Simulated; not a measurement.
**ZnS: vibrations at Γ and dielectric response**

Aim: the dielectric constants and Born charges of the known phase of ZnS (F-43m) with 2 atoms a cell, and its zone-centre vibrations.

The COD entry's cell or inner coordinates are ideal or old and differ from later refinements, so a difference from it is no clean test against experiment.

Code: an electronic-structure code. Linear response, PAW datasets, plane waves. Spin-unpolarised throughout; all numbers are computed.

### 1 The system as given

The cell was relaxed beforehand with PBEsol.

Space group F-43m (No. 216), cubic; conventional cell a = 5.357 Å, 19.21 Å³ an atom. Around Zn lie 4 S at 2.32 Å; around S lie 4 Zn at 2.32 Å.

The structure in full:

```xyz
2
Lattice="0.0000 2.6783 2.6783 2.6783 0.0000 2.6783 2.6783 2.6783 0.0000" Properties=species:S:1:pos:R:3 pbc="T T T"
Zn    1.3392    1.3392    1.3392
S     0.0000    0.0000    0.0000
```

### 2 Phonons at Γ with PBEsol

File input.yaml:

```yaml
crystal:
  lattice:
    - [0.0, 2.6783224606, 2.6783224606]
    - [2.6783224606, 0.0, 2.6783224606]
    - [2.6783224606, 2.6783224606, 0.0]
  atoms:
    - { symbol: Zn, position: [0.25, 0.25, 0.25] }
    - { symbol: S, position: [0.0, 0.0, 0.0] }
kpoints:
  mp_grid: { grid: [8, 8, 8] }
hamiltonian:
  xc: pbesol
scf:
  occupations: { method: fixed }
phonons:
  method: dfpt
  dielectric: true
  qpoints: [[0, 0, 0]]
  rigid_motions: translations
```

Launch:

```console
$ dft run input.yaml --threads 2 --pin off --max-ram 4608MiB --backend cpu --events-out ev --progress --plain --runs-dir out
```

Standard output:

```text
Warning: RAYON_NUM_THREADS=2 ignored (pool sized by the plan → 2); use --threads N
Engine: dft, aarch64-unknown-linux-gnu
Pseudopotentials: kind: paw
Pseudopotential: Zn, paw, valence charge 12, recommended cutoff 420 eV (normal), Zn.paw
Pseudopotential: S, paw, valence charge 6, recommended cutoff 420 eV (normal), S.paw
Functional definition: PBEsol
  exchange = pbesol_x
  correlation = pbesol_c
Crystal: 2 atoms, lattice volume = 38.425 Å³
Basis set: ecut = 420 eV, 749 PW (Γ), exchange–correlation on 54×54×54 points (8 copies of the dense FFT grid, shifted against one another)
Bands: 13, of which v1, the nominal top of the filled ones, is band 9 counted from 1 (8 counted from 0)
Symmetry: 24 space group operations
k-points: 95 of 512 (irreducible under 4 space group operations, time reversal used)
Non-local potential: Zn, projectors of the file, l = 0: 2, l = 1: 2, l = 2: 3, l = 3: 1
Non-local potential: S, projectors of the file, l = 0: 2, l = 1: 2, l = 2: 2
PAW form: soft (Blöchl's): semilocal exchange-correlation on the pseudo side does not see the compensation charge
PAW frozen core: Zn, regenerated for the run's functional, and the local potential with it (the file was generated under x = pbe(κ = 0.804, μ = 0.2195149727645171), c = pbe(β = 0.06672455060314922))
PAW frozen core: S, regenerated for the run's functional, and the local potential with it (the file was generated under x = pbe(κ = 0.804, μ = 0.2195149727645171), c = pbe(β = 0.06672455060314922))
PAW one-centre angular grid: Zn, 590 points (default); XC on 64 Gauss nodes
PAW one-centre angular grid: S, 110 points (default); XC on 64 Gauss nodes
Initial density: superposition of atomic densities (neutral atoms: chi_scale 0, normalization atom), corrected by the library's trained network
Initial wavefunctions: pseudopotential atomic-orbital guess
Functional: x = pbesol(κ = 0.804, μ = 0.12345679012345678), c = pbesol(β = 0.046)
SCF iter   1: F=—  HF=-4167.444631 eV  |F-HF|=—  |Δ(HF+E_count)|=         —  Δρ=5.56e-3  dr2=1.37e-2  ethr=1.77e-3  ⟨swp⟩=5.0  Hψ=6631  notcnv=0  defer=174
preconditioner: auto → none  [insulator: Δε(μ)=2.030 eV  Ē_g=12.225 eV  n_scr=14 (ndim 8)  ℏωp=25.4 eV  f_vac=0.023  ε∞_Penn≈5.3]
SCF iter   2: F=—  HF=-4167.440120 eV  |F-HF|=—  |Δ(HF+E_count)|=   4.51e-3  Δρ=8.95e-4  dr2=1.60e-4  ethr=7.63e-5  ⟨swp⟩=3.0  Hψ=3042  notcnv=0  defer=184
SCF iter   3: F=—  HF=-4167.440149 eV  |F-HF|=—  |Δ(HF+E_count)|=   2.91e-5  Δρ=7.69e-4  dr2=1.24e-4  ethr=8.86e-7  ⟨swp⟩=2.0  Hψ=2188  notcnv=0  defer=184
SCF iter   4: F=—  HF=-4167.440154 eV  |F-HF|=—  |Δ(HF+E_count)|=   5.27e-6  Δρ=2.41e-4  dr2=1.70e-5  ethr=6.87e-7  ⟨swp⟩=2.0  Hψ=2096  notcnv=0  defer=120
SCF iter   5: F=—  HF=-4167.440152 eV  |F-HF|=—  |Δ(HF+E_count)|=   1.66e-6  Δρ=3.65e-5  dr2=3.07e-7  ethr=9.47e-8  ⟨swp⟩=2.0  Hψ=1986  notcnv=0
SCF iter   6: F=—  HF=-4167.440154 eV  |F-HF|=—  |Δ(HF+E_count)|=   1.20e-6  Δρ=3.93e-6  dr2=3.25e-9  ethr=1.71e-9  ⟨swp⟩=2.1  Hψ=2078  notcnv=0
SCF iter   7: F=-4167.440154 eV  HF=-4167.440154 eV  |F-HF|=2.09e-11  |Δ(HF+E_count)|=   4.72e-9  Δρ=1.68e-7  dr2=8.20e-12  ethr=1.00e-12  ⟨swp⟩=6.0  Hψ=8011  notcnv=0
SCF 1 converged in 7 iterations: F = -4167.440154 eV  dr2 = 8.20e-12
DFPT response loops at Γ: preconditioner auto → none (the input reference at scf.mixing.eps_inf says where Resta's filter doesn't serve); β = 0.50; Broyden in place of MSR1
── the response to a field inside a basis, on 8×8×8 k-points: an SCF that follows is theirs, and a resumed run solves both again ──
Bands: 10, of which v1, the nominal top of the filled ones, is band 9 counted from 1 (8 counted from 0)
k-points: 60 of 512 (irreducible under 6 space group operations, time reversal used)
Initial density: handed on by an earlier stage of this run
Initial wavefunctions: pseudopotential atomic-orbital guess (no wavefunctions were taken with the density)
Eigensolver: Dense (60 Hₖ)
SCF iter   1: F=—  HF=-4167.440205 eV  |F-HF|=—  |Δ(HF+E_count)|=         —  Δρ=1.97e-4  dr2=4.89e-6  ethr=1.00e-1
preconditioner: auto → none  [insulator: Δε(μ)=2.431 eV  Ē_g=9.926 eV  n_scr=14 (ndim 8)  ℏωp=25.4 eV  f_vac=0.017  ε∞_Penn≈7.6]
SCF iter   2: F=—  HF=-4167.440203 eV  |F-HF|=—  |Δ(HF+E_count)|=   2.07e-6  Δρ=2.30e-4  dr2=9.30e-6  ethr=2.72e-8
SCF iter   3: F=—  HF=-4167.440204 eV  |F-HF|=—  |Δ(HF+E_count)|=   1.17e-6  Δρ=8.31e-5  dr2=2.08e-6  ethr=2.72e-8
SCF iter   4: F=-4167.440202 eV  HF=-4167.440202 eV  |F-HF|=2.01e-8  |Δ(HF+E_count)|=   1.70e-6  Δρ=1.22e-5  dr2=3.54e-8  ethr=1.15e-8
SCF 1 converged in 4 iterations: F = -4167.440202 eV  dr2 = 3.54e-8
DFPT response loops at Γ: mixed as the last ones told, above
WARN: field response: ε∞ stands inside a basis, on 8×8×8 points; the force constants stand on the 8×8×8 k-mesh, whose period is 12.76 times the interband length at k = (0.0000, 0.0000, 0.0000), direct gap 2.085 eV, under 14: take them and everything formed from them as unconverged, and compare with a denser kpoints.mp_grid
SCF converged after 7 iterations
Free energy (F): -4167.440154 eV
Harris-Foulkes:  -4167.440154 eV  (|F-HF|=2.09e-11)
Internal energy: -4167.440154 eV  (E = F + TS)
E sigma→0 (E₀):  -4167.440154 eV
Fermi energy:    6.035345 eV
--- Per-component energies (eV) ---
  E_band       = 7.285007
  E_kinetic    = 238.640122
  E_local      = -2024.408191  (includes V_loc(G=0)·N_el)
  E_nonlocal   = 643.842385
  E_hartree    = 845.220907
  E_xc         = -232.133528
  E_vxc        = -140.340363  (∫ρ·V_xc dr)
  E_paw        = -2375.001070  (= ΣΔE_a)
  E_vpaw       = -400.890414  (= ΣTr[D̂ρ^β])
  E_aug_tail   = -0.000370  (compensation charges beyond the density's cutoff)
  E_ewald      = -1264.459714
  E_core_change = 0.859304  (= ΣΔE_core)
  E_smearing   = -0.000000  (= −TS)
  E_closure    = 0.000000  (closes the sum)
  Σ components = -4167.440154   (vs F -4167.440154, Δ=0.00e0)
--- Band table (eV; the first three rows and the last of 95) ---
  k-point 0: bands = ["-7.3081", "-0.4486", "-0.4486", "-0.4486", "0.0825", "0.0825", "6.0353", "6.0353", "6.0353", "8.1204", "12.2873", "12.2873", "12.2873"]
  k-point 1: bands = ["-7.1839", "-0.4513", "-0.4263", "-0.4263", "0.0806", "0.0806", "4.8757", "5.8784", "5.8784", "8.9568", "12.2032", "12.5507", "12.5507"]
  k-point 2: bands = ["-6.8581", "-0.4136", "-0.3776", "-0.3776", "0.0838", "0.0838", "3.0980", "5.5384", "5.5384", "9.4661", "12.8911", "12.9277", "12.9277"]
  k-point 94: bands = ["-5.9697", "-0.3217", "-0.1489", "0.0101", "0.0417", "0.5139", "1.2702", "3.1032", "3.1747", "11.5776", "12.1262", "13.8155", "14.0574"]
--- Phonons (Γ-DFPT): 2 representative perturbations + reference, on 95 of 512 k-points (Σ response iterations 6) ---
  k mesh reduced under 4 symmetry operations, with k and −k counted as one. Each operation leaves every solved perturbation unchanged. A smaller set is not considered because the run solves the response to a homogeneous field
  ASR residual: 3.638e-5 → 0.000e0 eV/Å²; symmetrization residual: 7.823e-7 eV/Å²
  ASR residual per site (eV/Å²): 3.64e-5 3.59e-5
  Γ frequencies (cm⁻¹): 0.00 0.00 0.00 278.73 278.73 278.73
  ε∞ (high-frequency dielectric tensor):
        6.094656     0.000000     0.000000
        0.000000     6.094656     0.000000
        0.000000     0.000000     6.094656
  ε⁰ (static dielectric tensor: ions relaxed, cell fixed):
        9.001142     0.000000     0.000000
        0.000000     9.001142     0.000000
        0.000000     0.000000     9.001142
  ε⁰ − ε∞ (ionic part):
        2.906486     0.000000    -0.000000
        0.000000     2.906486     0.000000
       -0.000000     0.000000     2.906486
  softest optical mode at Γ: 278.73 cm⁻¹; the repairs (sum rule, projections) moved no ω² at Γ by more than (0.59 cm⁻¹)²
  Born effective charges Z* (e; rows j = field, columns β = displacement):
    site 0:
         1.94760    0.00000   -0.00000
         0.00000    1.94760   -0.00000
        -0.00000    0.00000    1.94760
    site 1:
        -1.94760   -0.00000    0.00000
        -0.00000   -1.94760    0.00000
         0.00000   -0.00000   -1.94760
  Z* charge neutrality: 3.154e-4 e pre-enforcement
  solved inside a basis spanned on kpoints, on 8×8×8 k-points, its susceptibility summed on 12×12×12: ε∞ is read to err by 1.6e-2, Z* by 1.3e-2 e (field_mesh: kpoints solves on kpoints); Z* is corrected for what the basis lacks
  optical modes at Γ without the LO–TO term, one row a degenerate level:
      ω (cm⁻¹)  modes    IR ((D/Å)²/amu)
        278.73      3            12.2042
  optical modes at Γ + LO–TO along q̂ = [1.0000, 0.0000, 0.0000]:
      ω (cm⁻¹)  modes    IR ((D/Å)²/amu)
        278.73      2             8.1361
        338.73      1             4.0681
  optical modes at Γ + LO–TO along q̂ = [0.0000, 1.0000, 0.0000]:
      ω (cm⁻¹)  modes    IR ((D/Å)²/amu)
        278.73      2             8.1361
        338.73      1             4.0681
  optical modes at Γ + LO–TO along q̂ = [0.0000, 0.0000, 1.0000]:
      ω (cm⁻¹)  modes    IR ((D/Å)²/amu)
        278.73      2             8.1361
        338.73      1             4.0681
--- Phonons (arbitrary-q DFPT): 1 explicit q-point ---
  q = [0, 0, 0] (of the zone-centre solve; hermiticity 2.55e-7, symmetrization 7.34e-14): -0.00 -0.00 0.00 278.73 278.73 278.73
  sum rule: each row above includes the acoustic sum rule's correction from the zone centre's row sums; it moved no ω² by more than (0.55 cm⁻¹)²
```

Run time: 26 s. Hardware: 2 threads of Arm Neoverse V1, shared host; peak memory 0.49 GiB.

The clamped-ion dielectric constant is 6.09. Mean Born charges: Zn +1.95, S -1.95 e.

The program warns that the k mesh is too coarse for part of the response (see the log: field response or force constants), so values formed from that part, frequencies included, are not converged.

Optical modes without the LO–TO term:

```csv
frequency (cm⁻¹),modes,IR strength ((D/Å)²/amu),IR active
279,3,12.20,yes
```

| IR line (cm⁻¹) | relative intensity |
| --- | --- |
| 279 | 100 |

### 3 Field response with r2SCAN

This run takes the cell relaxed with r2SCAN (a = 5.388 Å).

File input.yaml:

```yaml
crystal:
  lattice:
    - [0.0, 2.6940955616, 2.6940955616]
    - [2.6940955616, 0.0, 2.6940955616]
    - [2.6940955616, 2.6940955616, 0.0]
  atoms:
    - { symbol: Zn, position: [0.25, 0.25, 0.25] }
    - { symbol: S, position: [0.0, 0.0, 0.0] }
kpoints:
  mp_grid: { grid: [6, 6, 6] }
hamiltonian:
  xc: r2scan
scf:
  occupations: { method: fixed }
dielectric: {}
```

Launch:

```console
$ dft run input.yaml --threads 2 --pin off --max-ram 4608MiB --backend cpu --events-out ev --progress --plain --runs-dir out
```

Standard output, shortened:

```text
Warning: RAYON_NUM_THREADS=2 ignored (pool sized by the plan → 2); use --threads N
[...]
[... 1 set-up line as earlier in the session ...]
Pseudopotential: Zn, paw, valence charge 12, recommended cutoff 500 eV (meta_gga), Zn.paw
Pseudopotential: S, paw, valence charge 6, recommended cutoff 500 eV (meta_gga), S.paw
Functional definition: r2SCAN
[...]
Crystal: 2 atoms, lattice volume = 39.108 Å³
Basis set: ecut = 500 eV, 965 PW (Γ), exchange–correlation on 120×120×120 points (64 copies of the dense FFT grid, shifted against one another)
Bands: 13, of which v1, the nominal top of the filled ones, is band 9 counted from 1 (8 counted from 0)
[... 1 set-up line as earlier in the session ...]
k-points: 46 of 216 (irreducible under 4 space group operations, time reversal used)
[...]
SCF iter   1: F=—  HF=-4233.449950 eV  |F-HF|=—  |Δ(HF+E_count)|=         —  Δρ=1.56e-2  dr2=4.69e-2  dr2_τ=6.71e-3  ethr=1.77e-3  ⟨swp⟩=4.7  Hψ=3221  notcnv=0  defer=72
[...]
  k-point 0: bands = ["-8.1145", "-0.9080", "-0.9080", "-0.9080", "-0.3585", "-0.3585", "5.6260", "5.6260", "5.6260", "8.3307", "12.4893", "12.4893", "12.4893"]
[...]
--- Dielectric response (ions clamped): 3 representative field directions + reference, inside a basis on a mesh of 216 k-points (Σ response iterations 15) ---
  ε∞ (high-frequency dielectric tensor):
        5.429950    -0.000000    -0.000000
       -0.000000     5.429950     0.000000
       -0.000000     0.000000     5.429950
  Born effective charges Z* (e; rows j = field, columns β = displacement):
    site 0:
         1.98637    0.00000    0.00000
        -0.00000    1.98637    0.00000
        -0.00000    0.00000    1.98637
    site 1:
        -1.98637   -0.00000   -0.00000
         0.00000   -1.98637   -0.00000
         0.00000   -0.00000   -1.98637
  Z* charge neutrality: 4.759e-4 e pre-enforcement
  solved inside a basis spanned on kpoints, on 6×6×6 k-points, its susceptibility summed on 10×10×10: ε∞ is read to err by 1.4e-2, Z* by 1.3e-2 e (field_mesh: kpoints solves on kpoints); Z* is corrected for what the basis lacks
```

Wall time 34 s (2 threads of Arm Neoverse V1, shared host); peak memory 0.7 GiB.

ε∞ along the axes: 5.43. Mean Born charges: Zn +1.99, S -1.99 e.

### 4 Dielectric tensor and Born charges, PBE

Edit input.yaml of step 3 so:

```diff
@@ -11,3 +11,3 @@
 hamiltonian:
-  xc: r2scan
+  xc: pbe
 scf:
```

Launch:

```console
$ dft run input.yaml --threads 2 --pin off --max-ram 4608MiB --backend cpu --events-out ev --progress --plain --runs-dir out
```

Standard output, shortened:

```text
Warning: RAYON_NUM_THREADS=2 ignored (pool sized by the plan → 2); use --threads N
[...]
[... 3 set-up lines as earlier in the session ...]
Functional definition: PBE
[...]
Crystal: 2 atoms, lattice volume = 39.108 Å³
Basis set: ecut = 420 eV, 749 PW (Γ), exchange–correlation on 54×54×54 points (8 copies of the dense FFT grid, shifted against one another)
Bands: 13, of which v1, the nominal top of the filled ones, is band 9 counted from 1 (8 counted from 0)
[... 1 set-up line as earlier in the session ...]
k-points: 46 of 216 (irreducible under 4 space group operations, time reversal used)
[...]
SCF iter   1: F=—  HF=-4222.722680 eV  |F-HF|=—  |Δ(HF+E_count)|=         —  Δρ=5.03e-4  dr2=1.12e-4  ethr=1.77e-3  ⟨swp⟩=5.0  Hψ=3170  notcnv=0  defer=86
[...]
  k-point 0: bands = ["-7.3006", "-0.4679", "-0.4679", "-0.4679", "0.0429", "0.0429", "5.9041", "5.9041", "5.9041", "8.0507", "12.2653", "12.2653", "12.2653"]
[...]
--- Dielectric response (ions clamped): 3 representative field directions + reference, inside a basis on a mesh of 216 k-points (Σ response iterations 15) ---
  ε∞ (high-frequency dielectric tensor):
        5.928289    -0.000000    -0.000000
       -0.000000     5.928289     0.000000
       -0.000000     0.000000     5.928289
  Born effective charges Z* (e; rows j = field, columns β = displacement):
    site 0:
         1.98243    0.00000   -0.00000
        -0.00000    1.98243    0.00000
         0.00000    0.00000    1.98243
    site 1:
        -1.98243   -0.00000    0.00000
         0.00000   -1.98243   -0.00000
        -0.00000   -0.00000   -1.98243
  Z* charge neutrality: 4.496e-4 e pre-enforcement
  solved inside a basis spanned on kpoints, on 6×6×6 k-points, its susceptibility summed on 10×10×10: ε∞ is read to err by 2.2e-2, Z* by 1.3e-2 e (field_mesh: kpoints solves on kpoints); Z* is corrected for what the basis lacks
```

It took 13 s on 2 threads of Arm Neoverse V1, shared host; peak memory 0.38 GiB.

The clamped-ion dielectric constant is 5.93. Mean Born charges: Zn +1.98, S -1.98 e.

### 5 What came out

| quantity | value |
| --- | --- |
| ε∞, PBEsol at the PBEsol cell | 6.09 |
| ε∞, r2SCAN at the r2SCAN cell | 5.43 |
| ε∞, PBE at the r2SCAN cell | 5.93 |
| Born charges (mean of the diagonal), PBE | Zn +1.98, S -1.98 e |
| optical modes | 279 cm⁻¹ |
| highest mode with the LO–TO term | 339 cm⁻¹ |
| static dielectric constant | 9.0 |

ε∞ averages 5.9 in PBE, so the refractive index well below the gap is about 2.43 at that level. PBE screens more (5.93 for PBE, 5.43 for r2SCAN), in step with its smaller gap on the mesh (2.15 and 2.70 eV). The ions raise the dielectric constant from 6.1 to 9.0. All zone-centre modes are real; only Γ was computed.

These are semilocal Kohn-Sham gaps, which aren't the measured quantity. Such gaps usually fall short of the measured ones.
